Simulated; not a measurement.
# TiPd: a line through an energy map

Aim: follow the energy of TiPd (Pm-3m, No. 221; 2 atoms in the cell) along one coordinate, amplitude of mode 4 (175 cm⁻¹), with the other held at normal strain along x = 7.00 %.

Method: DFT PBEsol, scalar-relativistic, plane waves, PAW.

## 1. Starting point

Symmetry: Pm-3m, No. 221, cubic system. Conventional cell: a = 3.132 Å, b = 3.132 Å, c = 3.132 Å, α = 90.00°, β = 90.00°, γ = 90.00°. Around Ti (site symmetry m-3m) lie 8 Pd at 2.71 Å. Pd (site symmetry m-3m) is surrounded by 8 Ti at 2.71 Å.

Structure file:

```
CELL_PARAMETERS angstrom
3.13187 0.00000 0.00000
0.00000 3.13187 0.00000
0.00000 0.00000 3.13187
ATOMIC_POSITIONS crystal
Ti 0.50000 0.50000 0.50000
Pd 0.00000 0.00000 0.00000
```

It is the result of an earlier relaxation at this level (volume 15.36 Å³/atom; gap on the mesh: none (metal)).

## 2. What is varied

The energy is mapped over a normal mode and a strain (zone-centre modes of the cell shown) (x along [1 0 0], y along [0 1 0], z along [0 0 1] of the conventional cell).

The axes are (1) amplitude of mode 4 (175 cm⁻¹), largest displacement in the unstrained cell: 11 values from −0.277 Å; (2) normal strain along x: 7 values from −7.00 %.

Nothing else is relaxed (the pattern is fixed in fractional coordinates). Energies count from the relaxed high-symmetry cell. Points are written as (first, second).

The modes come from a phonon run on the reference cell, made beforehand.

The patterns, per unit of each coordinate (Å):

| atom | x1 | y1 | z1 |
| --- | --- | --- | --- |
| Ti1 | 1.000 | 0.000 | 0.000 |
| Pd2 | -0.450 | 0.000 | 0.000 |

## 3. Grid point (−0.277 Å, 7.00 %)

input.yaml reads:

```yaml
crystal:
  lattice:
    - [3.351104696, 0.0, 0.0]
    - [0.0, 3.1318735477, 0.0]
    - [0.0, 0.0, 3.1318735477]
  atoms:
    - { symbol: Ti, position: [0.4115545389, 0.5, 0.5] }
    - { symbol: Pd, position: [0.0397821733, 0.0, 0.0] }
basis:
  ecutwfc: 520.0
kpoints:
  mp_grid: { grid: [14, 14, 14] }
hamiltonian:
  xc: pbesol
scf:
  occupations: { method: gaussian, width: 0.15 }
output:
  forces: true
  stress: true
  eigenvalues: true
```

Run with:

```console
dft run input.yaml --threads 1 --pin off --max-ram 2048MiB --backend cpu --events-out ev --progress --plain --runs-dir out
```

The log of the run (excerpt; [...] marks lines left out):

```text
Warning: RAYON_NUM_THREADS=1 ignored (pool sized by the plan → 1); use --threads N
[...]
Pseudopotentials: kind: paw
Pseudopotential: Ti, paw, valence charge 12, recommended cutoff 420 eV (normal), Ti.paw
Pseudopotential: Pd, paw, valence charge 18, recommended cutoff 420 eV (normal), Pd.paw
Functional definition: PBEsol
[...]
Crystal: 2 atoms, lattice volume = 32.870 Å³
Basis set: ecut = 520 eV, 889 PW (Γ), exchange–correlation on 50×48×48 points (8 copies of the dense FFT grid, shifted against one another)
Bands: 19, of which v1, the nominal top of the filled ones, is band 15 counted from 1 (14 counted from 0)
Symmetry: 8 space group operations
Space group: P4mm (ITA 99), of the structure as read, at distance tolerance 3.2e-5 Å
k-points: 288 of 2744 (time reversal used)
[...]
SCF iter   1: F=—  HF=-9381.240107 eV  |F-HF|=—  |Δ(HF+E_count)|=         —  Δρ=1.08e-2  dr2=2.96e-2  ethr=1.77e-3  ⟨swp⟩=4.9  Hψ=22120  notcnv=0
[...]
SCF iter   6: F=-9381.233336 eV  HF=-9381.233336 eV  |F-HF|=4.52e-9  |Δ(HF+E_count)|=   1.32e-8  Δρ=9.44e-6  dr2=2.15e-8  ethr=3.33e-10  ⟨swp⟩=5.0  Hψ=22916  notcnv=0
[...]
SCF converged after 6 iterations
Free energy (F): -9381.233336 eV
[...]
E sigma→0 (E₀):  -9381.213954 eV
Entropy (-TS):   -0.038765 eV (-19.382 meV/atom)
Fermi energy:    16.312959 eV
[...]
--- Forces (eV/Å), atoms counted from 1 ---
  atom   1  Ti     1.01462810     0.00000000     0.00000000
  atom   2  Pd    -1.01477004     0.00000000     0.00000000
[...]
--- Stress (GPa, compression-positive) ---
       -4.661161       0.000000       0.000000
        0.000000      -0.956307       0.000000
        0.000000       0.000000      -0.956307
  P = ⅓ Tr σ = -2.1913 GPa (-21.913 kbar)
--- Band table (eV; the first three rows and the last of 288) ---
  k-point 0: bands = ["-68.8096", "-40.8308", "-34.5648", "-34.5648", "-34.4616", "-17.1086", "-17.1086", "-17.1019", "9.1898", "10.9497", "11.4701", "13.0855", "13.3116", "13.3116", "16.2708", "16.8530", "18.2223", "18.2223", "18.6941"]
[...]
```

It took 15 s on 1 thread of Arm Neoverse V2, shared host; peak memory 0.51 GiB.

On the map this point reads 293 meV.

## 4. Point (−0.166 Å, 7.00 %)

Edit input.yaml of step 3 so:

```diff
@@ -6,4 +6,4 @@
   atoms:
-    - { symbol: Ti, position: [0.4115545389, 0.5, 0.5] }
-    - { symbol: Pd, position: [0.0397821733, 0.0, 0.0] }
+    - { symbol: Ti, position: [0.4469327233, 0.5, 0.5] }
+    - { symbol: Pd, position: [0.023869304, 0.0, 0.0] }
 basis:
```

Run with:

```console
dft run input.yaml --threads 1 --pin off --max-ram 2048MiB --backend cpu --events-out ev --progress --plain --runs-dir out
```

The log of the run (excerpt; [...] marks lines left out):

```text
Warning: RAYON_NUM_THREADS=1 ignored (pool sized by the plan → 1); use --threads N
[...]
Pseudopotentials: kind: paw
Pseudopotential: Ti, paw, valence charge 12, recommended cutoff 420 eV (normal), Ti.paw
Pseudopotential: Pd, paw, valence charge 18, recommended cutoff 420 eV (normal), Pd.paw
Functional definition: PBEsol
[...]
Crystal: 2 atoms, lattice volume = 32.870 Å³
Basis set: ecut = 520 eV, 889 PW (Γ), exchange–correlation on 50×48×48 points (8 copies of the dense FFT grid, shifted against one another)
Bands: 19, of which v1, the nominal top of the filled ones, is band 15 counted from 1 (14 counted from 0)
Symmetry: 8 space group operations
Space group: P4mm (ITA 99), of the structure as read, at distance tolerance 3.2e-5 Å
k-points: 288 of 2744 (time reversal used)
[...]
SCF iter   1: F=—  HF=-9381.389254 eV  |F-HF|=—  |Δ(HF+E_count)|=         —  Δρ=9.62e-3  dr2=2.96e-2  ethr=1.77e-3  ⟨swp⟩=4.9  Hψ=22165  notcnv=0
[...]
SCF iter   6: F=-9381.382874 eV  HF=-9381.382874 eV  |F-HF|=2.36e-9  |Δ(HF+E_count)|=   4.06e-8  Δρ=5.99e-6  dr2=9.35e-9  ethr=3.33e-10  ⟨swp⟩=5.0  Hψ=21447  notcnv=0
[...]
SCF converged after 6 iterations
Free energy (F): -9381.382874 eV
[...]
E sigma→0 (E₀):  -9381.364068 eV
Entropy (-TS):   -0.037611 eV (-18.806 meV/atom)
Fermi energy:    16.327796 eV
[...]
--- Forces (eV/Å), atoms counted from 1 ---
  atom   1  Ti     0.67602229     0.00000000     0.00000000
  atom   2  Pd    -0.67618785     0.00000000     0.00000000
[...]
--- Stress (GPa, compression-positive) ---
       -6.866872       0.000000       0.000000
        0.000000      -7.357213       0.000000
        0.000000       0.000000      -7.357213
  P = ⅓ Tr σ = -7.1938 GPa (-71.938 kbar)
--- Band table (eV; the first three rows and the last of 288) ---
  k-point 0: bands = ["-68.6988", "-40.9062", "-34.4218", "-34.4218", "-34.3992", "-17.2034", "-17.1535", "-17.1535", "9.1477", "11.2407", "11.3954", "13.3195", "13.3195", "13.4256", "16.6689", "16.6721", "18.3457", "18.3457", "18.5289"]
[...]
```

It took 15 s on 1 thread of Arm Neoverse V2, shared host; peak memory 0.51 GiB.

Energy on the map's scale: 143 meV.

## 5. The run at (−0.111 Å, 7.00 %)

Edit input.yaml of step 4 so:

```diff
@@ -6,4 +6,4 @@
   atoms:
-    - { symbol: Ti, position: [0.4469327233, 0.5, 0.5] }
-    - { symbol: Pd, position: [0.023869304, 0.0, 0.0] }
+    - { symbol: Ti, position: [0.4646218156, 0.5, 0.5] }
+    - { symbol: Pd, position: [0.0159128693, 0.0, 0.0] }
 basis:
```

Run with:

```console
dft run input.yaml --threads 1 --pin off --max-ram 2048MiB --backend cpu --events-out ev --progress --plain --runs-dir out
```

The log of the run (excerpt; [...] marks lines left out):

```text
Warning: RAYON_NUM_THREADS=1 ignored (pool sized by the plan → 1); use --threads N
[...]
Pseudopotentials: kind: paw
Pseudopotential: Ti, paw, valence charge 12, recommended cutoff 420 eV (normal), Ti.paw
Pseudopotential: Pd, paw, valence charge 18, recommended cutoff 420 eV (normal), Pd.paw
Functional definition: PBEsol
[...]
Crystal: 2 atoms, lattice volume = 32.870 Å³
Basis set: ecut = 520 eV, 889 PW (Γ), exchange–correlation on 50×48×48 points (8 copies of the dense FFT grid, shifted against one another)
Bands: 19, of which v1, the nominal top of the filled ones, is band 15 counted from 1 (14 counted from 0)
Symmetry: 8 space group operations
Space group: P4mm (ITA 99), of the structure as read, at distance tolerance 3.2e-5 Å
k-points: 288 of 2744 (time reversal used)
[...]
SCF iter   1: F=—  HF=-9381.436848 eV  |F-HF|=—  |Δ(HF+E_count)|=         —  Δρ=9.53e-3  dr2=2.99e-2  ethr=1.77e-3  ⟨swp⟩=4.9  Hψ=22092  notcnv=0
[...]
SCF iter   6: F=-9381.430406 eV  HF=-9381.430406 eV  |F-HF|=8.17e-10  |Δ(HF+E_count)|=   1.20e-8  Δρ=4.31e-6  dr2=4.41e-9  ethr=3.33e-10  ⟨swp⟩=4.9  Hψ=20662  notcnv=0
[...]
SCF converged after 6 iterations
Free energy (F): -9381.430406 eV
[...]
E sigma→0 (E₀):  -9381.412629 eV
Entropy (-TS):   -0.035554 eV (-17.777 meV/atom)
Fermi energy:    16.328055 eV
[...]
--- Forces (eV/Å), atoms counted from 1 ---
  atom   1  Ti     0.43058398     0.00000000     0.00000000
  atom   2  Pd    -0.43068579     0.00000000     0.00000000
[...]
--- Stress (GPa, compression-positive) ---
       -7.998557       0.000000       0.000000
        0.000000      -9.190785       0.000000
        0.000000       0.000000      -9.190785
  P = ⅓ Tr σ = -8.7934 GPa (-87.934 kbar)
--- Band table (eV; the first three rows and the last of 288) ---
  k-point 0: bands = ["-68.6598", "-40.9393", "-34.3774", "-34.3720", "-34.3720", "-17.2443", "-17.1762", "-17.1762", "9.1336", "11.3361", "11.3740", "13.3228", "13.3228", "13.5345", "16.6082", "16.8175", "18.3819", "18.3819", "18.4760"]
[...]
```

It took 15 s on 1 thread of Arm Neoverse V2, shared host; peak memory 0.51 GiB.

On the map this point reads 96 meV.

## 6. The run at (−0.055 Å, 7.00 %)

Edit input.yaml of step 5 so:

```diff
@@ -6,4 +6,4 @@
   atoms:
-    - { symbol: Ti, position: [0.4646218156, 0.5, 0.5] }
-    - { symbol: Pd, position: [0.0159128693, 0.0, 0.0] }
+    - { symbol: Ti, position: [0.4823109078, 0.5, 0.5] }
+    - { symbol: Pd, position: [0.0079564347, 0.0, 0.0] }
 basis:
```

Run with:

```console
dft run input.yaml --threads 1 --pin off --max-ram 2048MiB --backend cpu --events-out ev --progress --plain --runs-dir out
```

The log of the run (excerpt; [...] marks lines left out):

```text
Warning: RAYON_NUM_THREADS=1 ignored (pool sized by the plan → 1); use --threads N
[...]
Pseudopotentials: kind: paw
Pseudopotential: Ti, paw, valence charge 12, recommended cutoff 420 eV (normal), Ti.paw
Pseudopotential: Pd, paw, valence charge 18, recommended cutoff 420 eV (normal), Pd.paw
Functional definition: PBEsol
[...]
Crystal: 2 atoms, lattice volume = 32.870 Å³
Basis set: ecut = 520 eV, 889 PW (Γ), exchange–correlation on 50×48×48 points (8 copies of the dense FFT grid, shifted against one another)
Bands: 19, of which v1, the nominal top of the filled ones, is band 15 counted from 1 (14 counted from 0)
Symmetry: 8 space group operations
Space group: P4mm (ITA 99), of the structure as read, at distance tolerance 3.2e-5 Å
k-points: 288 of 2744 (time reversal used)
[...]
SCF iter   1: F=—  HF=-9381.463933 eV  |F-HF|=—  |Δ(HF+E_count)|=         —  Δρ=9.47e-3  dr2=2.96e-2  ethr=1.77e-3  ⟨swp⟩=4.9  Hψ=22045  notcnv=0
[...]
SCF iter   6: F=-9381.457423 eV  HF=-9381.457423 eV  |F-HF|=7.06e-10  |Δ(HF+E_count)|=   9.91e-9  Δρ=3.66e-6  dr2=2.27e-9  ethr=3.33e-10  ⟨swp⟩=4.8  Hψ=19565  notcnv=0
[...]
SCF converged after 6 iterations
Free energy (F): -9381.457423 eV
[...]
E sigma→0 (E₀):  -9381.440179 eV
Entropy (-TS):   -0.034487 eV (-17.244 meV/atom)
Fermi energy:    16.325759 eV
[...]
--- Forces (eV/Å), atoms counted from 1 ---
  atom   1  Ti     0.20272778     0.00000000     0.00000000
  atom   2  Pd    -0.20276946    -0.00000000     0.00000000
[...]
--- Stress (GPa, compression-positive) ---
       -8.810581       0.000000       0.000000
        0.000000     -10.198706       0.000000
        0.000000       0.000000     -10.198706
  P = ⅓ Tr σ = -9.7360 GPa (-97.360 kbar)
--- Band table (eV; the first three rows and the last of 288) ---
  k-point 0: bands = ["-68.6338", "-40.9628", "-34.3623", "-34.3395", "-34.3395", "-17.2728", "-17.1932", "-17.1932", "9.1250", "11.3625", "11.3951", "13.3259", "13.3259", "13.6013", "16.5705", "16.9102", "18.4018", "18.4018", "18.4430"]
[...]
```

It took 15 s on 1 thread of Arm Neoverse V2, shared host; peak memory 0.51 GiB.

Energy on the map's scale: 68 meV.

## 7. The run at (0.000 Å, 7.00 %)

Edit input.yaml of step 6 so:

```diff
@@ -6,4 +6,4 @@
   atoms:
-    - { symbol: Ti, position: [0.4823109078, 0.5, 0.5] }
-    - { symbol: Pd, position: [0.0079564347, 0.0, 0.0] }
+    - { symbol: Ti, position: [0.5, 0.5, 0.5] }
+    - { symbol: Pd, position: [0.0, 0.0, 0.0] }
 basis:
```

Run with:

```console
dft run input.yaml --threads 1 --pin off --max-ram 2048MiB --backend cpu --events-out ev --progress --plain --runs-dir out
```

The log of the run (excerpt; [...] marks lines left out):

```text
Warning: RAYON_NUM_THREADS=1 ignored (pool sized by the plan → 1); use --threads N
[...]
Pseudopotentials: kind: paw
Pseudopotential: Ti, paw, valence charge 12, recommended cutoff 420 eV (normal), Ti.paw
Pseudopotential: Pd, paw, valence charge 18, recommended cutoff 420 eV (normal), Pd.paw
Functional definition: PBEsol
[...]
Crystal: 2 atoms, lattice volume = 32.870 Å³
Basis set: ecut = 520 eV, 889 PW (Γ), exchange–correlation on 50×48×48 points (8 copies of the dense FFT grid, shifted against one another)
Bands: 19, of which v1, the nominal top of the filled ones, is band 15 counted from 1 (14 counted from 0)
Symmetry: 16 space group operations
Space group: P4/mmm (ITA 123), of the structure as read, at distance tolerance 3.2e-5 Å
k-points: 288 of 2744
[...]
SCF iter   1: F=—  HF=-9381.472486 eV  |F-HF|=—  |Δ(HF+E_count)|=         —  Δρ=9.44e-3  dr2=2.94e-2  ethr=1.77e-3  ⟨swp⟩=4.9  Hψ=22068  notcnv=0
[...]
SCF iter   6: F=-9381.466013 eV  HF=-9381.466013 eV  |F-HF|=1.10e-9  |Δ(HF+E_count)|=   9.66e-9  Δρ=3.56e-6  dr2=1.83e-9  ethr=3.33e-10  ⟨swp⟩=4.3  Hψ=17900  notcnv=0
[...]
SCF converged after 6 iterations
Free energy (F): -9381.466013 eV
[...]
E sigma→0 (E₀):  -9381.448844 eV
Entropy (-TS):   -0.034338 eV (-17.169 meV/atom)
Fermi energy:    16.324606 eV
[...]
--- Forces (eV/Å), atoms counted from 1 ---
  atom   1  Ti    -0.00000000     0.00000000     0.00000000
  atom   2  Pd    -0.00000000    -0.00000000     0.00000000
[...]
--- Stress (GPa, compression-positive) ---
       -9.106706       0.000000       0.000000
        0.000000     -10.512663       0.000000
        0.000000       0.000000     -10.512663
  P = ⅓ Tr σ = -10.0440 GPa (-100.440 kbar)
--- Band table (eV; the first three rows and the last of 288) ---
  k-point 0: bands = ["-68.6245", "-40.9715", "-34.3567", "-34.3280", "-34.3280", "-17.2831", "-17.1997", "-17.1997", "9.1222", "11.3590", "11.4151", "13.3272", "13.3272", "13.6239", "16.5576", "16.9420", "18.4080", "18.4080", "18.4317"]
[...]
```

Run time: 8.5 s. Hardware: 1 thread of Arm Neoverse V2, shared host; peak memory 0.46 GiB.

Energy on the map's scale: 60 meV.

## 8. The line in numbers

| amplitude of mode 4 (175 cm⁻¹), largest displacement in the unstrained cell (Å) | step | energy (meV) | slope (meV per Å) | pressure (GPa) | largest force on an atom (eV/Å) |
| --- | --- | --- | --- | --- | --- |
| −0.277 | 3 | 293 | −1574 | −2.2 | 1.01 |
| −0.222 | – | 211 | −1375 | −4.9 | 0.89 |
| −0.166 | 4 | 143 | −1049 | −7.2 | 0.68 |
| −0.111 | 5 | 96 | −668 | −8.8 | 0.43 |
| −0.055 | 6 | 68 | −315 | −9.7 | 0.20 |
| 0.000 | 7 | 60 | 0 | −10.0 | 0.00 |
| 0.055 | – | 68 | 315 | −9.7 | 0.20 |
| 0.111 | – | 96 | 668 | −8.8 | 0.43 |
| 0.166 | – | 143 | 1049 | −7.2 | 0.68 |
| 0.222 | – | 211 | 1375 | −4.9 | 0.89 |
| 0.277 | – | 293 | 1574 | −2.2 | 1.01 |

Energies count from the relaxed high-symmetry cell. Rows without a step come from runs not printed here or follow by symmetry. Slopes come from the forces and the stress, not from differences of energies.

The lowest point of the line is at 0.000 Å, 60 meV from the zero. A fit to energies and slopes at the lowest point and its two neighbours puts the minimum at 0.0000 Å, with a curvature of about 5500 meV per Å². The highest point, at −0.277 Å, lies 233 meV above the lowest. This is one cut through a surface in two coordinates; the map's lowest point lies off it. A rigid map gives upper bounds: relaxing the other coordinates can only lower a point.
